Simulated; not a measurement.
# Li: stress in a strained cell

Li is deformed so: zz strain of +3 %. What stress and forces result, by LAPW, PAW and all-electron datasets made for the crystal?

Program: an electronic-structure code. Level of theory: DFT PBEsol, scalar-relativistic. These are calculated values, not measurements.

## 1. The system as given

Symmetry: R-3m, No. 166, trigonal system. Conventional cell: a = 3.101 Å, b = 3.101 Å, c = 22.765 Å, α = 90.00°, β = 90.00°, γ = 120.00°. Around Li (site symmetry -3m) lie 12 Li at 3.10 Å. Around Li (site symmetry 3m) lie 12 Li at 3.09 to 3.10 Å.

As a file:

```xyz
3
Lattice="1.5505 0.8952 7.5883 -1.5505 0.8952 7.5883 0.0000 -1.7904 7.5883" Properties=species:S:1:pos:R:3 pbc="T T T"
Li    0.0000    0.0000    0.0000
Li    0.0000    0.0000    5.0538
Li    0.0000    0.0000   17.7111
```

Atoms are numbered in the order of the input: Li1, Li2, Li3.

## 2. The deformed structure

Space group R-3m before, R-3m after.

## 3. LAPW, all electrons

The input, input.yaml:

```yaml
crystal:
  lattice:
    - [1.5504989657, 0.8951809952, 7.815949]
    - [-1.5504989657, 0.8951809952, 7.815949]
    - [0.0, -1.7903619905, 7.815949]
  atoms:
    - { symbol: Li, position: [0.0, 0.0, 0.0] }
    - { symbol: Li, position: [0.222, 0.222, 0.222] }
    - { symbol: Li, position: [0.778, 0.778, 0.778] }
kpoints:
  mp_grid: { grid: [12, 12, 12] }
  band_path:
    path:
      - [0.0, 0.0, 0.0]
      - [0.5, 0.5, 0.5]
      - [0.8245881883, 0.1754118117, 0.5]
      - [0.5, -0.1754118117, 0.1754118117]
      - [0.5, 0.0, 0.0]
      - [0.0, 0.0, 0.0]
      - [0.3377059058, -0.3377059058, 0.0]
      - [0.6622940942, 0.0, 0.3377059058]
      - [0.5, 0.0, 0.5]
    npoints: 5
scf:
  occupations: { method: fermi_dirac, width: 0.05 }
hamiltonian:
  xc: pbesol
  pseudopotentials: { kind: all_electron, lapw: { basis_error: 0.001 } }
output:
  forces: true
  stress: true
  eigenvalues: true
```

On the command line:

```sh
$ dft run input.yaml --threads 1 --pin off --max-ram 6144MiB --backend cpu --events-out ev --progress --plain --runs-dir out
```

Log, cut to the lines that bear on the results:

```text
LAPW: plane waves up to 4.053 Å⁻¹, error target 1.0e-3 eV per atom; small_component_spin mean_spin; Li in spheres of 1.550 Å, 3 of its electrons in bands, Dirac shells []
[...]
Pseudopotentials: kind: all_electron
Pseudopotential: Li, LAPW, valence charge 3, Koelling and Harmon's equation, gaussian nucleus
Functional definition: PBEsol
[...]
Crystal: 3 atoms, lattice volume = 65.090 Å³
Basis set: ecut = 62.589644282177424 eV, 65 PW (Γ), FFT grids on a1−a3, a2−a3, a3, exchange–correlation at level 2
Bands: 9, of which v1, the nominal top of the filled ones, is band 5 counted from 1 (4 counted from 0)
Symmetry: 12 space group operations
Space group: R-3m (ITA 166), of the structure as read, at distance tolerance 4.0e-5 Å
k-points: 189 of 1728
[...]
SCF iter   1: F=—  HF=-608.996594 eV  |F-HF|=—  |Δ(HF+E_count)|=         —  Δρ=1.59e-3  dr2=2.33e-3  ethr=2.63e-5  ⟨swp⟩=4.4  Hψ=14944  notcnv=0
[...]
SCF iter   6: F=-608.993292 eV  HF=-608.993292 eV  |F-HF|=2.12e-9  |Δ(HF+E_count)|=   1.84e-8  Δρ=1.50e-6  dr2=5.74e-9  ethr=2.87e-9  ⟨swp⟩=2.0  Hψ=5473  notcnv=0
[...]
NSCF: frozen V_eff on 41 k-points
SCF converged after 6 iterations
Free energy (F): -608.993292 eV
[...]
E sigma→0 (E₀):  -608.986878 eV
Entropy (-TS):   -0.012829 eV (-4.276 meV/atom)
Fermi energy:    0.679593 eV
[...]
--- Forces (eV/Å), atoms counted from 1 ---
  atom   1  Li     0.00000000     0.00000000     0.00000000
  atom   2  Li     0.00000000    -0.00000000     0.00803577
  atom   3  Li     0.00000000     0.00000000    -0.00803577
[...]
--- Stress (GPa, compression-positive) ---
       -0.569385       0.000000       0.000000
        0.000000      -0.569385       0.000000
        0.000000       0.000000      -1.443360
  P = ⅓ Tr σ = -0.8607 GPa (-8.607 kbar)
--- Band table (eV; the first three rows and the last of 189) ---
  k-point 0: bands = ["-45.3724", "-45.3617", "-45.3574", "-2.7688", "-0.9309", "-0.9293", "5.7650", "5.7905", "13.2816"]
[...]
```

It took 11 s on 1 thread of Arm Neoverse N1, shared host; peak memory 0.24 GiB.

Read from it: pressure -0.86 GPa; no gap; largest force 0.008 eV/Å.

## 4. Frozen-core PAW

The input, input.yaml:

```yaml
crystal:
  lattice:
    - [1.5504989657, 0.8951809952, 7.815949]
    - [-1.5504989657, 0.8951809952, 7.815949]
    - [0.0, -1.7903619905, 7.815949]
  atoms:
    - { symbol: Li, position: [0.0, 0.0, 0.0] }
    - { symbol: Li, position: [0.222, 0.222, 0.222] }
    - { symbol: Li, position: [0.778, 0.778, 0.778] }
kpoints:
  mp_grid: { grid: [12, 12, 12] }
scf:
  occupations: { method: fermi_dirac, width: 0.05 }
hamiltonian:
  xc: pbesol
  pseudopotentials: { kind: paw }
output:
  forces: true
  stress: true
  eigenvalues: true
  efg: { contact_densities: true }
```

On the command line:

```sh
$ dft run input.yaml --threads 1 --pin off --max-ram 6144MiB --backend cpu --events-out ev --progress --plain --runs-dir out
```

Log, cut to the lines that bear on the results:

```text
[...]
Pseudopotentials: kind: paw
Pseudopotential: Li, paw, valence charge 3, recommended cutoff 420 eV (normal)
[... 1 set-up line as earlier in the session ...]
[...]
Crystal: 3 atoms, lattice volume = 65.090 Å³
Basis set: ecut = 420 eV, 1281 PW (Γ), FFT grids on a1−a3, a2−a3, a3, exchange–correlation on 48×48×108 points (8 copies of the dense FFT grid, shifted against one another)
Bands: 9, of which v1, the nominal top of the filled ones, is band 5 counted from 1 (4 counted from 0)
[... 2 set-up lines as earlier in the session ...]
k-points: 189 of 1728
[...]
SCF iter   1: F=—  HF=-608.991528 eV  |F-HF|=—  |Δ(HF+E_count)|=         —  Δρ=1.42e-3  dr2=4.59e-4  ethr=1.77e-3  ⟨swp⟩=4.1  Hψ=9760  notcnv=0
[...]
  atom   3  Li     0.00000000     0.00000000    -0.00785948
[...]
--- Stress (GPa, compression-positive) ---
       -0.572536       0.000000      -0.000000
        0.000000      -0.572536       0.000000
        0.000000       0.000000      -1.447138
  P = ⅓ Tr σ = -0.8641 GPa (-8.641 kbar)
--- PAW observables at the nuclei: V_zz in 10²¹ V/m², potentials from the cell's mean, atoms counted from 1 ---
  atom   1  Li V_zz =    -0.007530   η = 0.0000   by run symmetry: allowed
            electrostatic potential = -160.544028 V   contact ρ = 93.241371 e/Å³
  atom   2  Li V_zz =    -0.005925   η = 0.0000   by run symmetry: allowed
            electrostatic potential = -160.555898 V   contact ρ = 93.243755 e/Å³
  atom   3  Li V_zz =    -0.005925   η = 0.0000   by run symmetry: allowed
            electrostatic potential = -160.555898 V   contact ρ = 93.243755 e/Å³
--- Band table (eV; the first three rows and the last of 189) ---
  k-point 0: bands = ["-45.2465", "-45.2360", "-45.2318", "-2.6629", "-0.8242", "-0.8225", "5.8720", "5.8976", "13.3822"]
[...]
```

Wall time 9 s (1 thread of Arm Neoverse N1, shared host); peak memory 0.37 GiB.

This run gives: pressure -0.86 GPa; no gap; largest force 0.008 eV/Å.

## 5. All-electron PAW on datasets made for the crystal

input.yaml, as its differences from that of step 4:

```diff
@@ -15,3 +15,3 @@
   xc: pbesol
-  pseudopotentials: { kind: paw }
+  pseudopotentials: { kind: all_electron, datasets: crystal }
 output:
```

On the command line:

```sh
$ dft run input.yaml --threads 1 --pin off --max-ram 6144MiB --backend cpu --events-out ev --progress --plain --runs-dir out
```

Log, cut to the lines that bear on the results:

```text
[...]
[... 1 set-up line as earlier in the session ...]
Pseudopotential: Li, paw, valence charge 1, recommended cutoff 100 eV (normal), Koelling and Harmon's equation, gaussian nucleus
[... 1 set-up line as earlier in the session ...]
[...]
Crystal: 3 atoms, lattice volume = 65.090 Å³
Basis set: ecut = 100 eV, 157 PW (Γ), FFT grids on a1−a3, a2−a3, a3, exchange–correlation on 30×30×54 points (8 copies of the dense FFT grid, shifted against one another)
Bands: 6, of which v1, the nominal top of the filled ones, is band 2 counted from 1 (1 counted from 0)
[... 2 set-up lines as earlier in the session ...]
k-points: 189 of 1728
[...]
SCF iter   1: F=—  HF=-608.940383 eV  |F-HF|=—  |Δ(HF+E_count)|=         —  Δρ=2.74e-3  dr2=6.77e-3  ethr=2.23e-4  ⟨swp⟩=5.8  Hψ=8954  notcnv=0
[...]
  atom   2  Li    -0.00000000    -0.00000000     0.00797553
  atom   3  Li     0.00000000     0.00000000    -0.00797553
[...]
--- Stress (GPa, compression-positive) ---
       -0.573885       0.000000       0.000000
        0.000000      -0.573885       0.000000
        0.000000       0.000000      -1.448263
  P = ⅓ Tr σ = -0.8653 GPa (-8.653 kbar)
--- PAW observables at the nuclei: V_zz in 10²¹ V/m², potentials from the cell's mean, atoms counted from 1 ---
  atom   1  Li V_zz =    -0.006442   η = 0.0000   by run symmetry: allowed
            electrostatic potential = -160.321180 V   contact ρ = 93.247310 e/Å³
  atom   2  Li V_zz =    -0.005556   η = 0.0000   by run symmetry: allowed
            electrostatic potential = -160.331976 V   contact ρ = 93.249592 e/Å³
  atom   3  Li V_zz =    -0.005556   η = 0.0000   by run symmetry: allowed
            electrostatic potential = -160.331976 V   contact ρ = 93.249592 e/Å³
--- Band table (eV; the first three rows and the last of 189) ---
  k-point 0: bands = ["-2.7689", "-0.9311", "-0.9293", "5.7644"]
[...]
```

Run time: 7.7 s. Hardware: 1 thread of Arm Neoverse N1, shared host; peak memory 0.29 GiB.

In short: pressure -0.87 GPa; no gap; largest force 0.008 eV/Å.

## 6. Stress and forces compared

Stress (GPa, compression positive):

```
          method     xx     yy     zz    yz    xz    xy
            LAPW  -0.57  -0.57  -1.44  0.00  0.00  0.00
             PAW  -0.57  -0.57  -1.45  0.00  0.00  0.00
crystal datasets  -0.57  -0.57  -1.45  0.00  0.00  0.00
```

Forces (eV/Å):

```
atom  LAPW x  LAPW y  LAPW z  PAW x  PAW y   PAW z  crystal datasets x  crystal datasets y  crystal datasets z
 Li1   0.000   0.000   0.000  0.000  0.000   0.000               0.000               0.000               0.000
 Li2   0.000   0.000   0.008  0.000  0.000   0.008               0.000               0.000               0.008
 Li3   0.000   0.000  -0.008  0.000  0.000  -0.008               0.000               0.000              -0.008
```

| method | pressure (GPa) | largest force (eV/Å) | Vzz Li1 (10²¹ V/m²) | Vzz Li2 (10²¹ V/m²) | SCF cycles, all passes |
| --- | --- | --- | --- | --- | --- |
| LAPW | -0.86 | 0.008 | – | – | 6 |
| PAW | -0.86 | 0.008 | -0.01 | -0.01 | 6 |
| crystal datasets | -0.87 | 0.008 | -0.01 | -0.01 | 7 |

## 7. Summary of results

```
                                 quantity                                              value
                                 pressure  LAPW -0.86, PAW -0.86, crystal datasets -0.87 GPa
largest shear or deviatoric stress (LAPW)                                           0.58 GPa
```

What this shows: The largest part of the stress beyond the pressure is 0.58 GPa in size, in the zz component; the atoms are carried along and not relaxed. No run of the undeformed cell stands beside it, so the pressure holds what the given cell had before the change. PAW: stress within 0.01 GPa of LAPW. Crystal datasets: stress within 0.01 GPa of LAPW.
